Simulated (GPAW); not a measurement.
Runs of GPAW 26.7.0 on NbTe. The structure is hexagonal, space group P-6m2 (No. 187). Conventional cell: a = 3.703 Å, b = 3.703 Å, c = 3.694 Å, α = 90.00°, β = 90.00°, γ = 120.00°. Te (site symmetry -6m2) is surrounded by 6 Nb at 2.83 Å. Nb (site symmetry -6m2) is surrounded by 6 Te at 2.83 Å. The cell comes from a database or a generator and needn't be the stable form of this composition.

```tsv
task	level	potentials or basis	cell	cutoff (eV)	maxiter	convergence	optimizer	fmax	max steps	gap on the mesh (eV)	pressure (GPa)
single point	LDA	the program's PAW data sets (release 1.2.1) made for this functional, pw	as given	450	120	default	-	-	-	none	-8.7
relaxation of cell and atoms	PBEsol	PAW data sets generated in the run's folder for this functional, pw	relaxed to 5 GPa	600	150	density=1e-05 forces=0.0001	BFGS	0.02 eV/Å	60	none	5.0
relaxation of cell and atoms	PBEsol	PAW data sets generated in the run's folder for this functional, pw	relaxed to 2 GPa	600	150	density=1e-05 forces=0.0001	BFGS	0.02 eV/Å	60	none	2.0
relaxation of cell and atoms	PBEsol	PAW data sets generated in the run's folder for this functional, pw	relaxed to 30 GPa	600	150	density=1e-05 forces=0.0001	BFGS	0.02 eV/Å	60	none	30.0
single point	LDA	the program's PAW data sets (release 1.2.1) made for this functional, pw	as given	500	120	default	-	-	-	none	(a)
relaxation of cell and atoms	PBEsol	PAW data sets generated in the run's folder for this functional, pw	relaxed to 20 GPa	600	150	density=1e-05 forces=0.0001	BFGS	0.02 eV/Å	60	none	20.1
relaxation of cell and atoms	PBEsol	PAW data sets generated in the run's folder for this functional, pw	relaxed to 10 GPa	600	150	density=1e-05 forces=0.0001	BFGS	0.02 eV/Å	60	none	10.0
relaxation of cell and atoms	PBEsol	PAW data sets generated in the run's folder for this functional, pw	relaxed	600	150	density=1e-05 forces=0.0001	BFGS	0.02 eV/Å	60	none	-0.1
```

Alike in all rows: no spin polarisation; k mesh 7 × 7 × 6; smearing fermi-dirac 0.05 eV.

Estimate the missing entries.

(a) -8.6.

Caveats: the real-space grid changes only in steps as the cell moves (some runs); the cutoff is short for stress and forces, so pressures can be off by a GPa or more (some runs).

A k mesh can miss the band edges, and the runs leave out spin-orbit coupling on Nb, Te.

A gap of «none» marks a metal or a gap under the smearing width.

Wall times with 2 atoms in the input: LDA single point (2 runs), 10 to 11 s each on one thread of Arm Neoverse V1; PBEsol cell relaxation (6 runs), 90 s to 1.7 min each on one thread of Arm Neoverse V2. The times give a sense of scale, and aren't a controlled comparison. The hosts were shared with other jobs, which can slow a run.
